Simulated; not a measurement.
# C4H2F4: single points with varied inputs

How do the results and run time of C4H2F4 respond when the settings are drawn wide?

Method: the settings change from run to run; program: unnamed code, Gaussian basis.

## 1. The geometry

The structure was relaxed beforehand with PBE0-D4 in a triple-zeta def2 set.

SMILES `FCC#CC(F)(F)F`, 10 atoms, charge 0, spin multiplicity 1.

Atoms are counted from 1 here; the program's logs count them from 0.

Bond lengths: F1–C2 1.375 Å, C2–C3 1.453 Å, C2–H9 1.094 Å, C2–H10 1.094 Å, C3–C4 1.198 Å, C4–C5 1.460 Å, C5–F6 1.335 Å, C5–F7 1.335 Å, C5–F8 1.336 Å. Angles: F1–C2–C3 111.1°, F1–C2–H9 108.5°, F1–C2–H10 108.5°, C3–C2–H9 109.9°, C3–C2–H10 109.9°, H9–C2–H10 108.8°, C2–C3–C4 179.1°, C3–C4–C5 180.0°, C4–C5–F6 111.4°, C4–C5–F7 111.4°, C4–C5–F8 110.8°, F6–C5–F7 107.6°, F6–C5–F8 107.7°, F7–C5–F8 107.7°.

## 2. r2SCANh/def2-mTZVPP

Options: charge +1, multiplicity 2, relativity set to none.

in.yaml reads:

```yaml
crystal:
  periodic: [false, false, false]
  atoms:
    - {symbol: F, position_ang: [1.880915, -1.587570, 1.493928]}
    - {symbol: C, position_ang: [1.788739, -0.298002, 1.025607]}
    - {symbol: C, position_ang: [0.543263, -0.090405, 0.307305]}
    - {symbol: C, position_ang: [-0.478849, 0.098371, -0.287991]}
    - {symbol: C, position_ang: [-1.724954, 0.328069, -1.013457]}
    - {symbol: F, position_ang: [-2.787687, 0.161826, -0.222632]}
    - {symbol: F, position_ang: [-1.852364, -0.513539, -2.041884]}
    - {symbol: F, position_ang: [-1.770486, 1.572171, -1.498389]}
    - {symbol: H, position_ang: [1.846289, 0.385898, 1.878095]}
    - {symbol: H, position_ang: [2.638335, -0.107918, 0.362417]}
basis:
  gaussian: {orbitals: def2-mTZVPP}
total_charge: 1
magnetization: {spin_polarized: true, initial_magnetization: 1}
hamiltonian: {xc: {name: r2SCANh}, pseudopotentials: {relativity: none}}
output: {forces: true}
```

Run with:

```console
dft run in.yaml --threads 4 --pin off --events-out ev --progress --plain --max-ram 11315MiB
```

Log, cut to the lines that bear on the results:

```text
Functional definition: r2SCANh
  name "r2SCANh"
  cite "Bursch, Neugebauer, Ehlert & Grimme, J. Chem. Phys. 156, 134105 (2022) doi:10.1063/5.0086040"
  cite "Furness, Kaplan, Ning, Perdew & Sun, J. Phys. Chem. Lett. 11, 8208 (2020) doi:10.1021/acs.jpclett.0c02405"
  cite "Furness, Kaplan, Ning, Perdew & Sun, J. Phys. Chem. Lett. 11, 9248 (2020) doi:10.1021/acs.jpclett.0c03077"
  parent r2scan
[...]
1460 factors; their error is unknown
[...]
mean field -15032.99068772 eV, -552.4522180468 hartree, gradient 1.1e-5 eV, S^2 0.753770; 2 other end points of the search recorded, 0 dependent functions left out
[...]
reference -15032.99069571 eV, -552.4522183403 hartree; 31, 30 occupied and 151, 152 virtual orbitals, 1460 factors
Total energy: -15032.99069571 eV, -552.4522183403 hartree
Atom 0 at     1.880915    -1.587570     1.493928 Å, force    -0.009896     0.927432    -0.307425 eV/Å
Atom 1 at     1.788739    -0.298002     1.025607 Å, force    -1.476809    -1.843435    -0.171074 eV/Å
Atom 2 at     0.543263    -0.090405     0.307305 Å, force     4.388064    -0.599978     2.488819 eV/Å
Atom 3 at    -0.478849     0.098371    -0.287991 Å, force    -2.957539     0.376327    -1.646201 eV/Å
Atom 4 at    -1.724954     0.328069    -1.013457 Å, force    -2.550481     0.712922    -1.594313 eV/Å
Atom 5 at    -2.787687     0.161826    -0.222632 Å, force     0.848537    -0.079146     0.298395 eV/Å
Atom 6 at    -1.852364    -0.513539    -2.041884 Å, force     0.711993     0.020873     0.533279 eV/Å
Atom 7 at    -1.770486     1.572171    -1.498389 Å, force     0.490843    -0.391607     0.393830 eV/Å
Atom 8 at     1.846289     0.385898     1.878095 Å, force     0.146985     0.519836     0.252805 eV/Å
Atom 9 at     2.638335    -0.107918     0.362417 Å, force     0.408304     0.356775    -0.248114 eV/Å
Dipole moment:     1.237438     0.225581     0.574374 e Å
```

Run time: 6 s. Hardware: 4 threads of Intel Xeon 6975P-C, shared host; peak memory 0.75 GiB.

Largest force 5.080 eV/Å, ⟨S²⟩ 0.754.

## 3. HSE06/x2c-TZVPPall

Options: multiplicity 3, a grid of angular degree 47, D4 dispersion.

in.yaml: that of step 2 with these lines changed.

```diff
@@ -14,6 +14,4 @@
 basis:
-  gaussian: {orbitals: def2-mTZVPP}
-total_charge: 1
-magnetization: {spin_polarized: true, initial_magnetization: 1}
-hamiltonian: {xc: {name: r2SCANh}, pseudopotentials: {relativity: none}}
-output: {forces: true}
+  gaussian: {orbitals: x2c-TZVPPall, final_grid: {core_spheres: 20, valence_spheres: 16, degree: 47}}
+magnetization: {spin_polarized: true, initial_magnetization: 2}
+hamiltonian: {xc: {name: HSE06}, dispersion: d4}
```

Launched as before.

Log, cut to the lines that bear on the results:

```text
Functional definition: HSE06
  name "HSE06"
  cite "Heyd, Scuseria & Ernzerhof, J. Chem. Phys. 118, 8207 (2003) doi:10.1063/1.1564060"
  cite "Krukau, Vydrov, Izmaylov & Scuseria, J. Chem. Phys. 125, 224106 (2006) doi:10.1063/1.2404663"
  cite "Heyd & Scuseria, J. Chem. Phys. 120, 7274 (2004) doi:10.1063/1.1668634"
  cite "Ernzerhof & Perdew, J. Chem. Phys. 109, 3313 (1998) doi:10.1063/1.476928"
  cite "Perdew, Burke & Ernzerhof, Phys. Rev. Lett. 77, 3865 (1996) doi:10.1103/PhysRevLett.77.3865"
  parent pbe
[...]
  # The whole range is PBE's own exchange, as in plane waves. The composition of these papers is wPBEh.
[...]
1462 factors; their error is unknown
105 factors; integrals over basis functions are off by at most 2.4e-7 eV
[...]
mean field -15042.35956171 eV, -552.7965178155 hartree, gradient 6.1e-6 eV, S^2 2.007550; 2 other end points of the search recorded, 0 dependent functions left out
reference -15042.35959654 eV, -552.7965190952 hartree; 32, 30 occupied and 244, 246 virtual orbitals, 1462 factors
Total energy: -15042.49820823 eV, -552.8016129808 hartree
Relativity: scalar
```

Run time: 33 s. Hardware: 4 threads of Intel Xeon 6975P-C, shared host; peak memory 1.5 GiB.

⟨S²⟩ 2.008.

## 4. PBE0-DH/aug-cc-pVDZ

Set apart from the defaults: finite nuclei, a point charge of -1.00 e beside it.

in.yaml: that of step 3 with these lines changed.

```diff
@@ -14,4 +14,3 @@
 basis:
-  gaussian: {orbitals: x2c-TZVPPall, final_grid: {core_spheres: 20, valence_spheres: 16, degree: 47}}
-magnetization: {spin_polarized: true, initial_magnetization: 2}
-hamiltonian: {xc: {name: HSE06}, dispersion: d4}
+  gaussian: {orbitals: aug-cc-pVDZ, nuclear_model: gaussian, point_charges: [{charge: -1.00, position_ang: [6.426, 0.398, -0.690]}]}
+hamiltonian: {xc: {name: PBE0-DH}}
```

Same command.

Log, cut to the lines that bear on the results:

```text
Functional definition: PBE0-DH
  name "PBE0-DH"
  cite "Brémond & Adamo, J. Chem. Phys. 135, 024106 (2011) doi:10.1063/1.3604569"
  cite "Perdew, Burke & Ernzerhof, Phys. Rev. Lett. 77, 3865 (1996) doi:10.1103/PhysRevLett.77.3865"
[...]
1962 factors; integrals over basis functions are off by at most 5.4e-4 eV
[...]
mean field -15026.04806353 eV, -552.1970813137 hartree, gradient 2.3e-6 eV, S^2 0.000000; 0 other end points of the search recorded, 0 dependent functions left out
8 core orbitals not correlated: weight in the atoms' cores, before any rotation towards them, 1.000 or more for the frozen orbitals, at most 0.000 for the correlated occupied ones
reference -15026.04809566 eV, -552.1970824943 hartree; 23, 23 occupied and 171, 171 virtual orbitals, 1962 factors
second order -44.38958380 eV of doubles, -0.00000000 eV of singles
Total energy: -15031.59679364 eV, -552.4009933839 hartree
```

It took 3.2 s on 4 threads of Intel Xeon 6975P-C, shared host; peak memory 0.67 GiB.

## 5. revPBE0/def2-mTZVPP

Set apart from the defaults: D3(BJ) with three-body dispersion, high accuracy.

in.yaml: that of step 4 with these lines changed.

```diff
@@ -14,3 +14,5 @@
 basis:
-  gaussian: {orbitals: aug-cc-pVDZ, nuclear_model: gaussian, point_charges: [{charge: -1.00, position_ang: [6.426, 0.398, -0.690]}]}
-hamiltonian: {xc: {name: PBE0-DH}}
+  gaussian: {orbitals: def2-mTZVPP}
+hamiltonian: {xc: {name: revPBE0}, dispersion: d3bjatm}
+accuracy: high
+output: {forces: true}
```

The command is unchanged.

Log, cut to the lines that bear on the results:

```text
Functional definition: revPBE0
  name "revPBE0"
  cite "Zhang & Yang, Phys. Rev. Lett. 80, 890 (1998) doi:10.1103/PhysRevLett.80.890"
  cite "Adamo & Barone, J. Chem. Phys. 110, 6158 (1999) doi:10.1063/1.478522"
  cite "Perdew, Burke & Ernzerhof, Phys. Rev. Lett. 77, 3865 (1996) doi:10.1103/PhysRevLett.77.3865"
[...]
3738 factors; integrals over basis functions are off by at most 6.6e-8 eV
[...]
mean field -15044.46590092 eV, -552.8739243534 hartree, gradient 3.1e-8 eV, S^2 0.000000; 0 other end points of the search recorded, 0 dependent functions left out
[...]
reference -15044.46590381 eV, -552.8739244598 hartree; 31, 31 occupied and 151, 151 virtual orbitals, 3738 factors
Total energy: -15044.84009619 eV, -552.8876757762 hartree
Atom 0 at     1.880915    -1.587570     1.493928 Å, force     0.030325    -0.262740     0.101348 eV/Å
Atom 1 at     1.788739    -0.298002     1.025607 Å, force     0.090836     0.189062    -0.013814 eV/Å
Atom 2 at     0.543263    -0.090405     0.307305 Å, force     0.047050     0.012210     0.020267 eV/Å
Atom 3 at    -0.478849     0.098371    -0.287991 Å, force    -0.056751     0.002405    -0.030138 eV/Å
Atom 4 at    -1.724954     0.328069    -1.013457 Å, force     0.136111    -0.029210     0.080848 eV/Å
Atom 5 at    -2.787687     0.161826    -0.222632 Å, force    -0.260494    -0.046906     0.221408 eV/Å
Atom 6 at    -1.852364    -0.513539    -2.041884 Å, force    -0.012425    -0.225695    -0.260413 eV/Å
Atom 7 at    -1.770486     1.572171    -1.498389 Å, force     0.004849     0.329815    -0.120048 eV/Å
Atom 8 at     1.846289     0.385898     1.878095 Å, force    -0.001945     0.023250     0.024155 eV/Å
Atom 9 at     2.638335    -0.107918     0.362417 Å, force     0.022444     0.007809    -0.023613 eV/Å
Dipole moment:     0.435863     0.257737     0.143573 e Å
```

It took 6 s on 4 threads of Intel Xeon 6975P-C, shared host; peak memory 1 GiB.

Largest force 0.351 eV/Å, dipole 2.53 D.

## 6. B3LYP5/ANO-RCC-VTZP

This run has multiplicity 3, coordinates scaled by 1.05.

in.yaml reads:

```yaml
crystal:
  periodic: [false, false, false]
  atoms:
    - {symbol: F, position_ang: [1.974961, -1.666948, 1.568625]}
    - {symbol: C, position_ang: [1.878176, -0.312902, 1.076887]}
    - {symbol: C, position_ang: [0.570426, -0.094925, 0.322671]}
    - {symbol: C, position_ang: [-0.502791, 0.103290, -0.302391]}
    - {symbol: C, position_ang: [-1.811202, 0.344473, -1.064130]}
    - {symbol: F, position_ang: [-2.927071, 0.169917, -0.233764]}
    - {symbol: F, position_ang: [-1.944982, -0.539216, -2.143978]}
    - {symbol: F, position_ang: [-1.859011, 1.650779, -1.573308]}
    - {symbol: H, position_ang: [1.938603, 0.405193, 1.971999]}
    - {symbol: H, position_ang: [2.770252, -0.113314, 0.380538]}
basis:
  gaussian: {orbitals: ANO-RCC-VTZP}
magnetization: {spin_polarized: true, initial_magnetization: 2}
hamiltonian: {xc: {name: B3LYP5}}
output: {forces: true}
```

Same command.

Log, cut to the lines that bear on the results:

```text
Functional definition: B3LYP5
  name "B3LYP5"
  cite "Stephens, Devlin, Chabalowski & Frisch, J. Phys. Chem. 98, 11623 (1994) doi:10.1021/j100096a001"
  cite "Becke, Phys. Rev. A 38, 3098 (1988) doi:10.1103/PhysRevA.38.3098"
  cite "Lee, Yang & Parr, Phys. Rev. B 37, 785 (1988) doi:10.1103/PhysRevB.37.785"
  cite "Vosko, Wilk & Nusair, Can. J. Phys. 58, 1200 (1980) doi:10.1139/p80-159"
[...]
1806 factors; their error is unknown
[...]
mean field -15052.42586281 eV, -553.1664475575 hartree, gradient 1.3e-8 eV, S^2 2.007109; 4 other end points of the search recorded, 0 dependent functions left out
[...]
reference -15052.42623031 eV, -553.1664610629 hartree; 32, 30 occupied and 236, 238 virtual orbitals, 1806 factors
Total energy: -15052.42623031 eV, -553.1664610629 hartree
Relativity: scalar
Atom 0 at     1.974961    -1.666948     1.568625 Å, force     0.047544     0.809682    -0.239080 eV/Å
Atom 1 at     1.878176    -0.312902     1.076887 Å, force    -1.029576     1.281202    -0.954847 eV/Å
Atom 2 at     0.570426    -0.094925     0.322671 Å, force     6.701181    -1.014215     3.825487 eV/Å
Atom 3 at    -0.502791     0.103290    -0.302391 Å, force    -6.954668     1.037717    -3.944054 eV/Å
Atom 4 at    -1.811202     0.344473    -1.064130 Å, force     1.085454    -0.717485     0.866017 eV/Å
Atom 5 at    -2.927071     0.169917    -0.233764 Å, force     1.730122     0.474010    -1.390899 eV/Å
Atom 6 at    -1.944982    -0.539216    -2.143978 Å, force     0.171697     1.582886     1.566547 eV/Å
Atom 7 at    -1.859011     1.650779    -1.573308 Å, force    -0.266892    -1.708773     0.478474 eV/Å
Atom 8 at     1.938603     0.405193     1.971999 Å, force    -0.171499    -1.228337    -1.196053 eV/Å
Atom 9 at     2.770252    -0.113314     0.380538 Å, force    -1.313365    -0.516687     0.988408 eV/Å
Dipole moment:     0.464875     0.314487     0.140749 e Å
```

Run time: 42 s. Hardware: 4 threads of Intel Xeon 6975P-C, shared host; peak memory 1.9 GiB.

Largest force 8.062 eV/Å, dipole 2.78 D, ⟨S²⟩ 2.007.

(Part 1 of 2 ends here.)
